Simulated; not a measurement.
# CH3BN2: inputs that go wrong

Aim: try 3 inputs for CH3BN2 as typed, read how each ends, and find what has to change.

The runs use an electronic-structure code, Gaussian basis; the settings change from run to run.

### Step 1. The molecule

The structure was relaxed beforehand with PBE0-D4 in a triple-zeta def2 set.

SMILES `NB1C=N1`, 7 atoms, charge 0, spin multiplicity 1.

Atoms are counted from 1 here; the program's logs count them from 0.

Bond lengths: N1–B2 1.383 Å, N1–H5 1.005 Å, N1–H6 1.004 Å, B2–C3 1.451 Å, B2–N4 1.446 Å, C3–N4 1.295 Å, C3–H7 1.087 Å. Angles: B2–N1–H5 122.3°, B2–N1–H6 123.2°, H5–N1–H6 114.5°, N1–B2–C3 162.1°, N1–B2–N4 144.7°, C3–B2–N4 53.1°, B2–C3–N4 63.2°, B2–C3–H7 166.8°, N4–C3–H7 130.0°, B2–N4–C3 63.6°.

### Step 2. Input 1

in.yaml reads:

```yaml
crystal:
  periodic: [true, true, true]
  atoms:
    - {symbol: N, position_ang: [-0.734866, 1.091842, 0.109685]}
    - {symbol: B, position_ang: [-0.038021, -0.093624, -0.037374]}
    - {symbol: C, position_ang: [1.031636, -1.074089, -0.054021]}
    - {symbol: N, position_ang: [-0.144037, -1.487572, -0.407243]}
    - {symbol: H, position_ang: [-1.718994, 1.164105, -0.081733]}
    - {symbol: H, position_ang: [-0.306847, 1.947033, 0.413843]}
    - {symbol: H, position_ang: [1.972331, -1.615696, 0.011243]}
basis:
  gaussian: {orbitals: "6-31G*"}
total_charge: -1
magnetization: {spin_polarized: true, initial_magnetization: 1}
hamiltonian: {xc: {name: BHLYP}}
output: {forces: true}
```

The run is started by

```console
$ dft run in.yaml --threads 2 --pin off --events-out ev --progress --plain --max-ram 4352MiB
```

Output:

```text
Error: YAML parse error: error: line 2 column 3: crystal: missing field `lattice` (a structure is typed as `lattice` and `atoms`, a molecule's as `atoms` in Å alone, or read from a run's directory, `checkpoint`)
 --> <input>:2:3
  |
1 | crystal:
2 |   periodic: [true, true, true]
  |   ^ crystal: missing field `lattice` (a structure is typed as `lattice` and `atoms`, a molecule's as `atoms` in Å alone, or read from a run's directory, `checkpoint`)
3 |   atoms:
4 |     - {symbol: N, position_ang: [-0.734866, 1.091842, 0.109685]}
  |
```

Run time: 0.05 s. Hardware: 2 threads of Arm Neoverse V1, shared host.

**Diagnosis.** Refused before any calculation. The molecule is marked periodic without a cell. It also asks for charge -1 and multiplicity 2, another species or state than the molecule above. Fix: set periodic to false, or give a lattice, and set charge and spin to those of the species named.

### Step 3. Input 2

in.yaml reads:

```yaml
crystal:
  periodic: [false, false, false]
  atoms:
    - {symbol: N, position_ang: [-0.514407, 0.655105, 0.076779]}
    - {symbol: B, position_ang: [-0.026615, -0.065537, -0.022424]}
    - {symbol: C, position_ang: [0.618981, -0.751862, -0.037815]}
    - {symbol: N, position_ang: [-0.100826, -1.041300, -0.285070]}
    - {symbol: H, position_ang: [-1.031397, 0.698463, -0.057213]}
    - {symbol: H, position_ang: [-0.184108, 1.362923, 0.248306]}
    - {symbol: H, position_ang: [1.183399, -1.130987, 0.006746]}
basis:
  gaussian: {orbitals: aug-cc-pVTZ}
hamiltonian: {xc: {name: PBE0-DH}}
accuracy: high
output: {forces: true}
```

The command is unchanged.

Output, shortened:

```text
Functional definition: PBE0-DH
  name "PBE0-DH"
  cite "Brémond & Adamo, J. Chem. Phys. 135, 024106 (2011) doi:10.1063/1.3604569"
  cite "Perdew, Burke & Ernzerhof, Phys. Rev. Lett. 77, 3865 (1996) doi:10.1103/PhysRevLett.77.3865"
[...]
3237 factors; integrals over basis functions are off by at most 3.2e-9 eV
[...]
mean field -4654.09366932 eV, -171.0347876894 hartree, gradient 3.4e-8 eV, S^2 0.000000; 0 other end points of the search recorded, 0 dependent functions left out
4 core orbitals not correlated: weight in the atoms' cores, before any rotation towards them, 0.999 or more for the frozen orbitals, at most 0.000 for the correlated occupied ones
reference -4654.09367213 eV, -171.0347877926 hartree; 10, 10 occupied and 239, 239 virtual orbitals, 3237 factors
second order -19.72419173 eV of doubles, -0.00000000 eV of singles
[...]
Total energy: -4656.55919609 eV, -171.1253941272 hartree
Atom 0 at    -0.514407     0.655105     0.076779 Å, force    56.686329    64.782419    39.194798 eV/Å
Atom 1 at    -0.026615    -0.065537    -0.022424 Å, force    16.519478    -3.721155    -0.313433 eV/Å
Atom 2 at     0.618981    -0.751862    -0.037815 Å, force   130.680024    25.144519    37.458202 eV/Å
Atom 3 at    -0.100826    -1.041300    -0.285070 Å, force  -130.389259   -88.177874   -53.631451 eV/Å
Atom 4 at    -1.031397     0.698463    -0.057213 Å, force  -125.274304    11.472638   -31.678866 eV/Å
Atom 5 at    -0.184108     1.362923     0.248306 Å, force     6.826658    17.267780     4.645784 eV/Å
Atom 6 at     1.183399    -1.130987     0.006746 Å, force    44.951073   -26.768328     4.324967 eV/Å
Dipole moment:     0.062612     0.470943     0.096716 e Å
```

Run time: 64 s. Hardware: 2 threads of Arm Neoverse V1, shared host; peak memory 1.5 GiB.

Diagnosis: The run converged, but a converged run isn't a right one. The geometry is squeezed well below its size. The shortest distance is 0.54 Å (N1–H5), against 1.00 Å in the relaxed molecule. Its energy is no property of the relaxed molecule. Fix: use the relaxed coordinates.

### Step 4. Input 3

in.yaml reads:

```yaml
crystal:
  periodic: [false, false, false]
  atoms:
    - {symbol: N, position_ang: [-0.759781, 1.134430, 0.155090]}
    - {symbol: B, position_ang: [-0.024715, -0.059616, -0.026160]}
    - {symbol: C, position_ang: [0.982821, -1.088421, -0.006447]}
    - {symbol: N, position_ang: [-0.195957, -1.454535, -0.430494]}
    - {symbol: H, position_ang: [-1.717036, 1.207482, -0.065985]}
    - {symbol: H, position_ang: [-0.275397, 1.938950, 0.474696]}
    - {symbol: H, position_ang: [2.021652, -1.610752, 0.005159]}
basis:
  gaussian: {orbitals: def2-mTZVP, final_grid: {core_spheres: 8, valence_spheres: 7, degree: 23}, point_charges: [{charge: 0.50, position_ang: [5.799, -0.179, -0.861]}]}
magnetization: {spin_polarized: true, initial_magnetization: 1}
hamiltonian: {xc: {name: rPW86-PBE}}
output: {forces: true}
```

The command is unchanged.

Output:

```text
Error: a molecule whose nuclei and cores have a total charge of 28 cannot have a net charge of 0 together with 1 unpaired electrons
```

Wall time 0.05 s (2 threads of Arm Neoverse V1, shared host).

What is wrong: The program refused the input. The number of unpaired electrons doesn't fit the electron count. Its coordinates are also moved off the relaxed structure. To mend it, make charge and initial_magnetization agree: an even electron count takes an even number of unpaired electrons, and remove the point charge.

### Step 5. Summary

```tsv
input	level	ended	cause	time
1	BHLYP/6-31G*	refused	the molecule is marked periodic without a cell	0.05 s
2	PBE0-DH/aug-cc-pVTZ	converged	the geometry is squeezed well below its size	64 s
3	rPW86-PBE/def2-mTZVP	refused	the number of unpaired electrons doesn't fit the electron count	0.05 s
```

In words: 2 refused, 1 converged. A refusal costs next to no computing time. The dangerous case is the input that converges on a wrong geometry, charge, spin, basis or grid: often only a look at the input shows it.
